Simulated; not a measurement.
# InGaAs2: convergence and cost, part 3 of 4

The task, for InGaAs2: relax the cell with several choices of k mesh.

DFT r2SCAN, scalar-relativistic, plane waves, PAW. Earlier steps stand in the parts before.

**5. Relaxation, k mesh: 6×6×6**

The input, input.yaml:

```yaml
crystal:
  lattice:
    - [2.1144150349, 1.2207580896, 6.9005105933]
    - [-2.1144150349, 1.2207580896, 6.9005105933]
    - [0.0, -2.4415161791, 6.9005105933]
  atoms:
    - { symbol: In, position: [0.624858, 0.624858, 0.624858] }
    - { symbol: Ga, position: [0.124789, 0.124789, 0.124789] }
    - { symbol: As, position: [0.00475, 0.00475, 0.00475] }
    - { symbol: As, position: [0.495604, 0.495604, 0.495604] }
basis:
  ecutwfc: 500
kpoints:
  mp_grid: { grid: [6, 6, 6] }
hamiltonian:
  xc: r2scan
scf:
  occupations: { method: gaussian, width: 0.1 }
output:
  forces: true
  stress: true
  eigenvalues: true
relax:
  adjacent_minimum: "off"
  f_tol: 0.01
  max_steps: 60
  cell: { stress_tol: 0.05 }
```

Command:

```console
dft run input.yaml --threads 1 --pin off --max-ram 2560MiB --backend cpu --events-out ev --progress --plain --runs-dir out
```

What it wrote:

```text
Warning: RAYON_NUM_THREADS=1 ignored (pool sized by the plan → 1); use --threads N
basis.fft_grid_basis auto: the FFT boxes are laid along the combinations [[1, 0, -1], [0, 1, -1], [0, 0, 1]] of the cell's own vectors, 4.229, 4.229 and 7.320 Å long. The dense box has 32×32×54 points. Along the cell's own vectors, as sized, it would have 54×54×54, 2.85 times as many. Of the 6 symmetry operations that the crystal satisfies within crystal.symmetry.tolerance (time reversal apart; of a slab, those that keep its plane) the dense box along the cell's own vectors carries 6, and the one as laid loses 4 of those. basis.fft_grid_basis: typed keeps the cell's own vectors: state it where this run's energies or levels are differenced outside the engine with another run's, or held beside a run that keeps those vectors.
Engine: dft, x86_64-unknown-linux-gnu
Pseudopotentials: kind: paw
Pseudopotential: In, paw, valence charge 13, recommended cutoff 500 eV (meta_gga), In.paw
Pseudopotential: Ga, paw, valence charge 13, recommended cutoff 500 eV (meta_gga), Ga.paw
Pseudopotential: As, paw, valence charge 15, recommended cutoff 500 eV (meta_gga), As.paw
Functional definition: r2SCAN
  parameter k0 = 0.174
  parameter k1 = 0.065
  parameter a1 = 4.9479
  exchange = r2scan_x(k0 = k0, k1 = k1, a1 = a1)
  correlation = r2scan_c
Crystal: 4 atoms, lattice volume = 106.869 Å³
Basis set: ecut = 500 eV, 2743 PW (Γ), FFT grids on a1−a3, a2−a3, a3, exchange–correlation on 128×128×216 points (64 copies of the dense FFT grid, shifted against one another)
Bands: 34, of which v1, the nominal top of the filled ones, is band 28 counted from 1 (27 counted from 0)
Symmetry: 6 space group operations
Space group: R3m (ITA 160), of the structure as read, at distance tolerance 4.7e-5 Å
k-points: 32 of 216 (time reversal used)
Non-local potential: In, projectors of the file, l = 0: 2, l = 1: 2, l = 2: 2, l = 3: 2
Non-local potential: Ga, projectors of the file, l = 0: 2, l = 1: 2, l = 2: 3, l = 3: 1
Non-local potential: As, projectors of the file, l = 0: 2, l = 1: 2, l = 2: 3, l = 3: 1
PAW form: soft (Blöchl's): semilocal exchange-correlation on the pseudo side does not see the compensation charge
PAW frozen core: In, regenerated for the run's functional (the file was generated under x = pbe(κ = 0.804, μ = 0.2195149727645171), c = pbe(β = 0.06672455060314922))
PAW frozen core: Ga, regenerated for the run's functional (the file was generated under x = pbe(κ = 0.804, μ = 0.2195149727645171), c = pbe(β = 0.06672455060314922))
PAW frozen core: As, regenerated for the run's functional (the file was generated under x = pbe(κ = 0.804, μ = 0.2195149727645171), c = pbe(β = 0.06672455060314922))
PAW one-centre angular grid: In, 590 points (default); XC on 289 of its mesh's 2783 points in the sphere
PAW one-centre angular grid: Ga, 590 points (default); XC on 160 Gauss nodes
PAW one-centre angular grid: As, 590 points (default); XC on 160 Gauss nodes
Initial density: superposition of atomic densities (neutral atoms: chi_scale 0, normalization atom), corrected by the library's trained network
Initial wavefunctions: pseudopotential atomic-orbital guess
Functional: x = r2scan, c = r2scan; τ floored in thin density (d = 2e-4 eV/Å³)
SCF iter   1: F=—  HF=-19132.738740 eV  |F-HF|=—  |Δ(HF+E_count)|=         —  Δρ=6.93e-3  dr2=2.73e-2  dr2_τ=1.10e-2  ethr=1.77e-3  ⟨swp⟩=5.9  Hψ=4427  notcnv=0
preconditioner: auto → Resta (q_TF=auto, 2.450 Å⁻¹)  ε∞=3.1  [insulator: Δε(μ)=0.603 eV  Ē_g=14.842 eV  σ=0.100 eV  W_gap=0.70  n_scr=28 (ndim 8)  ℏωp=21.6 eV  f_vac=0.113  D(μ)=0.17/eV (n_scr^D=0)  ε∞_Penn≈3.1]
SCF iter   2: F=—  HF=-19132.748249 eV  |F-HF|=—  |Δ(HF+E_count)|=   9.51e-3  Δρ=2.29e-3  dr2=4.36e-3  dr2_τ=1.16e-4  ethr=4.87e-5  ⟨swp⟩=2.0  Hψ=2386  notcnv=0  defer=45
SCF iter   3: F=—  HF=-19132.748106 eV  |F-HF|=—  |Δ(HF+E_count)|=   1.43e-4  Δρ=1.45e-3  dr2=1.43e-3  dr2_τ=1.82e-5  ethr=7.78e-6  ⟨swp⟩=2.3  Hψ=1588  notcnv=0  defer=45
SCF iter   4: F=—  HF=-19132.748239 eV  |F-HF|=—  |Δ(HF+E_count)|=   1.33e-4  Δρ=2.66e-4  dr2=9.69e-5  dr2_τ=1.56e-6  ethr=2.55e-6  ⟨swp⟩=2.0  Hψ=1610  notcnv=0  defer=45
SCF iter   5: F=—  HF=-19132.748264 eV  |F-HF|=—  |Δ(HF+E_count)|=   2.51e-5  Δρ=8.65e-5  dr2=1.17e-5  dr2_τ=1.70e-7  ethr=1.73e-7  ⟨swp⟩=2.0  Hψ=1940  notcnv=0  defer=45
SCF iter   6: F=—  HF=-19132.748267 eV  |F-HF|=—  |Δ(HF+E_count)|=   2.55e-6  Δρ=3.98e-5  dr2=2.27e-6  dr2_τ=3.26e-8  ethr=2.09e-8  ⟨swp⟩=2.0  Hψ=1940  notcnv=0  defer=45
SCF iter   7: F=-19132.748268 eV  HF=-19132.748268 eV  |F-HF|=4.77e-8  |Δ(HF+E_count)|=   1.21e-6  Δρ=7.83e-6  dr2=8.81e-8  dr2_τ=1.70e-9  ethr=1.79e-10  ⟨swp⟩=7.9  Hψ=5536  notcnv=0
SCF 1 converged in 7 iterations: F = -19132.748268 eV  dr2 = 8.81e-8
relax step   1: F+E_penalty+E_count = -19132.74826795 eV  Δ(F+E_penalty+E_count) = +0.000e0 eV  max|allowed force component| = 6.814e-2 eV/Å  Δτ_max = 0.0000 Å  P = -2.340 GPa  Ω = 106.869 Å³  (7 SCF iters, dr2 threshold 1.00e-7 eV, accepted)
Crystal: 4 atoms, lattice volume = 101.448 Å³
Basis set: ecut = 500 eV, 2539 PW (Γ), FFT grids on a1−a3, a2−a3, a3, exchange–correlation on 128×128×216 points (64 copies of the dense FFT grid, shifted against one another)
Initial density: handed on by an earlier stage of this run
Initial wavefunctions: those handed on with the density
iter 1 solved again at ethr=8.74e-6 eV; its pass at ethr=3.10e-3 eV (dr2=4.89e-3 eV) is discarded
SCF iter   1: F=—  HF=-19132.710580 eV  |F-HF|=—  |Δ(HF+E_count)|=         —  Δρ=1.74e-3  dr2=4.77e-3  dr2_τ=2.30e-2  ethr=8.74e-6  ⟨swp⟩=2.0  Hψ=5425  notcnv=0
preconditioner: auto → Resta (q_TF=auto, 2.471 Å⁻¹)  ε∞=3.2  [insulator: Δε(μ)=0.108 eV  Ē_g=14.989 eV  σ=0.100 eV  W_gap=0.54  n_scr=28 (ndim 8)  ℏωp=22.1 eV  f_vac=0.080  D(μ)=0.12/eV (n_scr^D=0)  ε∞_Penn≈3.2]
SCF iter   2: F=—  HF=-19132.778752 eV  |F-HF|=—  |Δ(HF+E_count)|=   6.82e-2  Δρ=1.51e-3  dr2=3.35e-3  dr2_τ=2.32e-5  ethr=8.52e-6  ⟨swp⟩=2.1  Hψ=1861  notcnv=0
SCF iter   3: F=—  HF=-19132.778510 eV  |F-HF|=—  |Δ(HF+E_count)|=   2.42e-4  Δρ=7.49e-4  dr2=7.50e-4  dr2_τ=5.99e-6  ethr=5.98e-6  ⟨swp⟩=2.0  Hψ=1257  notcnv=0
SCF iter   4: F=—  HF=-19132.778609 eV  |F-HF|=—  |Δ(HF+E_count)|=   9.90e-5  Δρ=2.64e-4  dr2=4.24e-5  dr2_τ=1.19e-6  ethr=1.34e-6  ⟨swp⟩=2.0  Hψ=1984  notcnv=0
SCF iter   5: F=—  HF=-19132.778567 eV  |F-HF|=—  |Δ(HF+E_count)|=   4.23e-5  Δρ=1.34e-4  dr2=2.27e-5  dr2_τ=2.27e-7  ethr=7.57e-8  ⟨swp⟩=2.0  Hψ=1985  notcnv=0
SCF iter   6: F=—  HF=-19132.778565 eV  |F-HF|=—  |Δ(HF+E_count)|=   1.27e-6  Δρ=5.74e-5  dr2=4.74e-6  dr2_τ=3.44e-8  ethr=4.06e-8  ⟨swp⟩=2.0  Hψ=1619  notcnv=0
SCF iter   7: F=—  HF=-19132.778565 eV  |F-HF|=—  |Δ(HF+E_count)|=   7.34e-7  Δρ=2.64e-5  dr2=9.75e-7  dr2_τ=4.74e-9  ethr=8.46e-9  ⟨swp⟩=2.0  Hψ=1984  notcnv=0
SCF iter   8: F=-19132.778565 eV  HF=-19132.778565 eV  |F-HF|=2.51e-8  |Δ(HF+E_count)|=   4.42e-9  Δρ=9.55e-6  dr2=1.16e-7  dr2_τ=8.53e-10  ethr=7.14e-10  ⟨swp⟩=5.2  Hψ=4224  notcnv=0
SCF 2 converged in 8 iterations: F = -19132.778565 eV  dr2 = 1.16e-7
relax step   2: F+E_penalty+E_count = -19132.77856464 eV  Δ(F+E_penalty+E_count) = -3.030e-2 eV  max|allowed force component| = 1.741e-1 eV/Å  Δτ_max = 0.0125 Å  P = +0.683 GPa  Ω = 101.448 Å³  energy of the carried Pulay correction = +8.424e-4 eV  (8 SCF iters, dr2 threshold 4.00e-7 eV, accepted)
Crystal: 4 atoms, lattice volume = 102.524 Å³
Basis set: ecut = 500 eV, 2599 PW (Γ), FFT grids on a1−a3, a2−a3, a3, exchange–correlation on 128×128×216 points (64 copies of the dense FFT grid, shifted against one another)
iter 1 solved again at ethr=1.11e-6 eV; its pass at ethr=3.10e-3 eV (dr2=6.20e-4 eV) is discarded
SCF iter   1: F=—  HF=-19132.777841 eV  |F-HF|=—  |Δ(HF+E_count)|=         —  Δρ=8.01e-4  dr2=5.85e-4  dr2_τ=2.37e-3  ethr=1.11e-6  ⟨swp⟩=2.0  Hψ=5229  notcnv=0
preconditioner: auto → Resta (q_TF=auto, 2.467 Å⁻¹)  ε∞=3.2  [insulator: Δε(μ)=0.134 eV  Ē_g=14.914 eV  σ=0.100 eV  W_gap=0.64  n_scr=28 (ndim 8)  ℏωp=22.0 eV  f_vac=0.097  D(μ)=0.10/eV (n_scr^D=0)  ε∞_Penn≈3.2]
SCF iter   2: F=—  HF=-19132.782428 eV  |F-HF|=—  |Δ(HF+E_count)|=   4.59e-3  Δρ=4.90e-4  dr2=2.31e-4  dr2_τ=4.35e-6  ethr=1.04e-6  ⟨swp⟩=2.0  Hψ=1506  notcnv=0
SCF iter   3: F=—  HF=-19132.782432 eV  |F-HF|=—  |Δ(HF+E_count)|=   3.28e-6  Δρ=2.34e-4  dr2=4.89e-5  dr2_τ=5.34e-7  ethr=4.12e-7  ⟨swp⟩=2.0  Hψ=1259  notcnv=0
SCF iter   4: F=—  HF=-19132.782447 eV  |F-HF|=—  |Δ(HF+E_count)|=   1.58e-5  Δρ=1.02e-4  dr2=1.15e-5  dr2_τ=1.59e-7  ethr=8.74e-8  ⟨swp⟩=2.1  Hψ=1848  notcnv=0
SCF iter   5: F=—  HF=-19132.782446 eV  |F-HF|=—  |Δ(HF+E_count)|=   1.67e-6  Δρ=3.03e-5  dr2=1.08e-6  dr2_τ=1.54e-8  ethr=2.06e-8  ⟨swp⟩=2.0  Hψ=1985  notcnv=0
SCF iter   6: F=-19132.782446 eV  HF=-19132.782446 eV  |F-HF|=1.54e-7  |Δ(HF+E_count)|=   2.69e-7  Δρ=1.39e-5  dr2=3.13e-7  dr2_τ=1.66e-9  ethr=7.14e-10  ⟨swp⟩=5.4  Hψ=4460  notcnv=0
SCF 3 converged in 6 iterations: F = -19132.782446 eV  dr2 = 3.13e-7
relax step   3: F+E_penalty+E_count = -19132.78244575 eV  Δ(F+E_penalty+E_count) = -3.881e-3 eV  max|allowed force component| = 6.043e-2 eV/Å  Δτ_max = 0.0177 Å  P = -0.037 GPa  Ω = 102.524 Å³  energy of the carried Pulay correction = +6.716e-4 eV  (6 SCF iters, dr2 threshold 4.00e-7 eV, accepted)
Crystal: 4 atoms, lattice volume = 102.528 Å³
iter 1 solved again at ethr=1.45e-7 eV; its pass at ethr=3.10e-3 eV (dr2=8.11e-5 eV) is discarded
SCF iter   1: F=—  HF=-19132.782568 eV  |F-HF|=—  |Δ(HF+E_count)|=         —  Δρ=2.67e-4  dr2=7.92e-5  dr2_τ=1.34e-4  ethr=1.45e-7  ⟨swp⟩=2.2  Hψ=4384  notcnv=0
preconditioner: auto → Resta (q_TF=auto, 2.467 Å⁻¹)  ε∞=3.2  [insulator: Δε(μ)=0.120 eV  Ē_g=14.919 eV  σ=0.100 eV  W_gap=0.59  n_scr=28 (ndim 8)  ℏωp=22.0 eV  f_vac=0.094  D(μ)=0.11/eV (n_scr^D=0)  ε∞_Penn≈3.2]
SCF iter   2: F=—  HF=-19132.782691 eV  |F-HF|=—  |Δ(HF+E_count)|=   1.23e-4  Δρ=1.61e-4  dr2=1.97e-5  dr2_τ=1.59e-7  ethr=1.41e-7  ⟨swp⟩=2.0  Hψ=1345  notcnv=0
SCF iter   3: F=—  HF=-19132.782691 eV  |F-HF|=—  |Δ(HF+E_count)|=   2.78e-7  Δρ=5.34e-5  dr2=2.63e-6  dr2_τ=5.78e-8  ethr=3.52e-8  ⟨swp⟩=2.8  Hψ=1835  notcnv=0
SCF iter   4: F=-19132.782691 eV  HF=-19132.782692 eV  |F-HF|=1.33e-7  |Δ(HF+E_count)|=   4.45e-7  Δρ=1.07e-5  dr2=1.44e-7  dr2_τ=3.43e-9  ethr=4.08e-10  ⟨swp⟩=4.5  Hψ=4717  notcnv=0
SCF 4 converged in 4 iterations: F = -19132.782691 eV  dr2 = 1.44e-7
relax step   4: F+E_penalty+E_count = -19132.78269140 eV  Δ(F+E_penalty+E_count) = -2.456e-4 eV  max|allowed force component| = 5.950e-3 eV/Å  Δτ_max = 0.0057 Å  P = -0.020 GPa  Ω = 102.528 Å³  energy of the carried Pulay correction = +6.711e-4 eV  (4 SCF iters, dr2 threshold 2.28e-7 eV, accepted)
Initial wavefunctions: pseudopotential atomic-orbital guess (no wavefunctions were taken with the density)
iter 1 solved again at ethr=9.55e-8 eV; its pass at ethr=3.10e-3 eV (dr2=5.35e-5 eV) is discarded
SCF iter   1: F=—  HF=-19132.782088 eV  |F-HF|=—  |Δ(HF+E_count)|=         —  Δρ=4.17e-5  dr2=6.91e-7  dr2_τ=4.86e-7  ethr=9.55e-8  ⟨swp⟩=2.7  Hψ=6800  notcnv=0
preconditioner: auto → Resta (q_TF=auto, 2.467 Å⁻¹)  ε∞=3.2  [insulator: Δε(μ)=0.122 eV  Ē_g=14.920 eV  σ=0.100 eV  W_gap=0.59  n_scr=28 (ndim 8)  ℏωp=22.0 eV  f_vac=0.094  D(μ)=0.11/eV (n_scr^D=0)  ε∞_Penn≈3.2]
SCF iter   2: F=—  HF=-19132.782089 eV  |F-HF|=—  |Δ(HF+E_count)|=   8.92e-7  Δρ=2.43e-5  dr2=2.88e-7  dr2_τ=1.37e-8  ethr=1.23e-9  ⟨swp⟩=2.0  Hψ=1838  notcnv=0
SCF iter   3: F=—  HF=-19132.782089 eV  |F-HF|=—  |Δ(HF+E_count)|=   1.31e-7  Δρ=4.14e-6  dr2=2.41e-8  dr2_τ=8.55e-10  ethr=5.15e-10  ⟨swp⟩=2.0  Hψ=1657  notcnv=0
SCF iter   4: F=—  HF=-19132.782089 eV  |F-HF|=—  |Δ(HF+E_count)|=   1.37e-8  Δρ=1.66e-6  dr2=3.54e-9  dr2_τ=3.28e-11  ethr=4.30e-11  ⟨swp⟩=2.0  Hψ=1985  notcnv=0
SCF iter   5: F=—  HF=-19132.782089 eV  |F-HF|=—  |Δ(HF+E_count)|=   1.37e-9  Δρ=9.73e-7  dr2=6.88e-10  dr2_τ=1.17e-11  ethr=6.32e-12  ⟨swp⟩=2.0  Hψ=1658  notcnv=0
SCF iter   6: F=—  HF=-19132.782089 eV  |F-HF|=—  |Δ(HF+E_count)|=  1.60e-10  Δρ=3.51e-7  dr2=1.36e-10  dr2_τ=1.88e-12  ethr=1.23e-12  ⟨swp⟩=2.0  Hψ=1825  notcnv=0
SCF iter   7: F=-19132.782089 eV  HF=-19132.782089 eV  |F-HF|=7.28e-12  |Δ(HF+E_count)|=  1.46e-11  Δρ=1.52e-7  dr2=2.18e-11  dr2_τ=2.22e-13  ethr=1.00e-12  ⟨swp⟩=4.2  Hψ=3913  notcnv=0
SCF 5 converged in 7 iterations: F = -19132.782089 eV  dr2 = 2.18e-11
relax step   5: F+E_penalty+E_count = -19132.78208943 eV  Δ(F+E_penalty+E_count) = +6.020e-4 eV  max|allowed force component| = 6.001e-3 eV/Å  Δτ_max = 0.0000 Å  P = -0.025 GPa  Ω = 102.528 Å³  stress off target by 3.45e-2 GPa  SCF on the basis re-selected at this cell (its energy is not comparable with the rows above)  (7 SCF iters)
basis re-selected at this cell: Δ(F+E_penalty+E_count) = +6.020e-4 eV, ΔP = -0.005 GPa vs the last step (what re-selecting the basis moved, of the pressure what is left beyond the Pulay correction that the steps carried, after the strain that the cell walked since its last selection, with what the two solves' SCF thresholds leave and, on support functions, any second-order correction that the steps lacked; it is no measure of the basis error at this ecutwfc). This SCF's stress stands 3.45e-2 GPa from its target on what of the cell is left free (relax.cell.stress_tol is 5.00e-2 GPa) and its largest allowed force component is 6.00e-3 eV/Å (relax.f_tol is 1.00e-2 eV/Å): within both
SCF converged after 7 iterations
Free energy (F): -19132.782089 eV
Harris-Foulkes:  -19132.782089 eV  (|F-HF|=7.28e-12)
Internal energy: -19132.781545 eV  (E = F + TS)
E sigma→0 (E₀):  -19132.781817 eV
Entropy (-TS):   -0.000544 eV (-0.136 meV/atom)
Fermi energy:    7.667337 eV
--- Per-component energies (eV) ---
  E_band       = -675.319433
  E_kinetic    = 564.286562
  E_local      = -7295.811984  (includes V_loc(G=0)·N_el)
  E_nonlocal   = -544.758994
  E_hartree    = 3608.140622
  E_xc         = -411.021449
  E_vxc        = -333.955300  (∫ρ·V_xc dr)
  E_paw        = -9885.465573  (= ΣΔE_a)
  E_vpaw       = -300.622081  (= ΣTr[D̂ρ^β])
  E_aug_tail   = -0.000046  (compensation charges beyond the density's cutoff)
  E_vtau       = 19.261278  (kinetic-family band-sum trace: ∫τ·v_τ [+ j·A + Jᵃ·Aᵃ] dr)
  E_ewald      = -5165.548345
  E_core_change = -2.602340  (= ΣΔE_core)
  E_smearing   = -0.000544  (= −TS)
  E_closure    = -0.000000  (closes the sum)
  Σ components = -19132.782089   (vs F -19132.782089, Δ=0.00e0)
--- Forces (eV/Å), atoms counted from 1 ---
  atom   1  In     0.00000000    -0.00000000    -0.00600051
  atom   2  Ga     0.00000000     0.00000000     0.00556312
  atom   3  As     0.00000000     0.00000000     0.00415597
  atom   4  As     0.00000000    -0.00000000    -0.00371851
  max |Σ_I F_I| component: 7.53e-8 eV/Å
--- Stress (GPa, compression-positive) ---
       -0.020845       0.000000       0.000000
        0.000000      -0.020845      -0.000000
        0.000000      -0.000000      -0.034487
  P = ⅓ Tr σ = -0.0254 GPa (-0.254 kbar)
--- Band table (eV; the first three rows and the last of 32) ---
  k-point 0: bands = ["-28.3303", "-28.3303", "-28.3274", "-28.3193", "-28.3193", "-28.0254", "-28.0167", "-28.0167", "-28.0025", "-28.0025", "-7.8252", "-7.7623", "-7.7623", "-7.7050", "-7.7050", "-7.3797", "-7.3140", "-7.3140", "-7.1836", "-7.1836", "-5.0970", "-3.4441", "1.2364", "6.3520", "6.3520", "7.3642", "7.5862", "7.5862", "7.7084", "8.9985", "11.5661", "11.5661", "11.6473", "12.6375"]
  k-point 1: bands = ["-28.3303", "-28.3301", "-28.3272", "-28.3194", "-28.3193", "-28.0253", "-28.0168", "-28.0167", "-28.0025", "-28.0023", "-7.8245", "-7.7713", "-7.7568", "-7.7073", "-7.7043", "-7.3947", "-7.3166", "-7.2999", "-7.1913", "-7.1819", "-4.8146", "-3.2728", "1.3728", "4.7055", "5.4526", "6.0370", "6.9721", "7.0324", "9.4130", "10.2171", "11.2332", "12.1837", "12.4099", "12.6917"]
  k-point 2: bands = ["-28.3304", "-28.3297", "-28.3270", "-28.3195", "-28.3192", "-28.0251", "-28.0169", "-28.0166", "-28.0025", "-28.0019", "-7.8269", "-7.7859", "-7.7468", "-7.7116", "-7.7019", "-7.4440", "-7.2980", "-7.2763", "-7.2040", "-7.1737", "-4.0683", "-2.9587", "1.3713", "3.0823", "3.8812", "5.5499", "5.7983", "6.2252", "9.7513", "10.5946", "11.3652", "13.2237", "13.3631", "13.7645"]
  k-point 31: bands = ["-28.3303", "-28.3303", "-28.3274", "-28.3193", "-28.3193", "-28.0254", "-28.0167", "-28.0167", "-28.0025", "-28.0025", "-7.8222", "-7.7617", "-7.7617", "-7.7045", "-7.7045", "-7.3898", "-7.3149", "-7.3149", "-7.1838", "-7.1838", "-4.5722", "-4.2804", "3.3648", "3.7367", "6.5885", "6.5885", "7.1732", "7.1732", "8.4976", "9.7854", "12.0901", "12.0901", "12.6815", "12.8660"]
--- Relaxed structure (4 steps of the walk, 4 accepted, 1 SCFs on fresh bases) ---
  F+E_penalty+E_count = -19132.78208943 eV   max|allowed force component| = 6.001e-3 eV/Å   (the final SCF, on the basis selected at the relaxed cell)
  cell:  # Å, volume = 102.5276 Å³
    - [2.083061461246249, 1.2026560954055312, 6.820966204428544]
    - [-2.083061461246249, 1.2026560954055312, 6.820966204428544]
    - [0.0, -2.405312190761639, 6.820966204437258]
  atoms:
    - { symbol: In, position: [0.6245166965631722, 0.6245166965631722, 0.6245166965631721] }
    - { symbol: Ga, position: [0.12485712495354001, 0.12485712495354001, 0.12485712495354] }
    - { symbol: As, position: [0.005262913009356263, 0.005262913009356263, 0.005262913009356264] }
    - { symbol: As, position: [0.49536426547393164, 0.49536426547393164, 0.49536426547393164] }
```

It took 3.4 min on 1 thread of Intel Xeon at 2.50GHz (Skylake/Cascade Lake), shared host; peak memory 0.67 GiB.

Step by step:

| step | E - E(step 1) (eV/cell) | largest force component (eV/Å) | pressure (GPa) | volume (Å³) |
| --- | --- | --- | --- | --- |
| 1 | 0.0000 | 0.0681 | -2.34 | 106.87 |
| 2 | -0.0303 | 0.1741 | 0.68 | 101.45 |
| 3 | -0.0342 | 0.0604 | -0.04 | 102.52 |
| 4 | -0.0344 | 0.0060 | -0.02 | 102.53 |
| 5 | -0.0338 | 0.0060 | -0.03 | 102.53 |

Step 1 is the start. Step 5 repeats the geometry before it on a plane-wave basis chosen anew for that cell, so its energy need not be comparable with the rows above.

Lengths and angles in the start's conventional setting:

|  | before | after | change |
| --- | --- | --- | --- |
| a (Å) | 4.229 | 4.166 | -1.5 % |
| b (Å) | 4.229 | 4.166 | -1.5 % |
| c (Å) | 20.702 | 20.463 | -1.2 % |
| volume (Å³/atom) | 26.72 | 25.63 | -4.1 % |
| shortest distance (Å) | 2.485 | 2.447 | -1.5 % |
| space group (0.01 Å) | R3m | R3m | same |

The run keeps the 6 symmetry operations of the start, so it could not have lowered the symmetry.

Read-out: -4783.1955 eV/atom at zero smearing, volume 25.63 Å³/atom and a gap of 0.12 eV on the mesh.

(Part 3 of 4 ends here.)
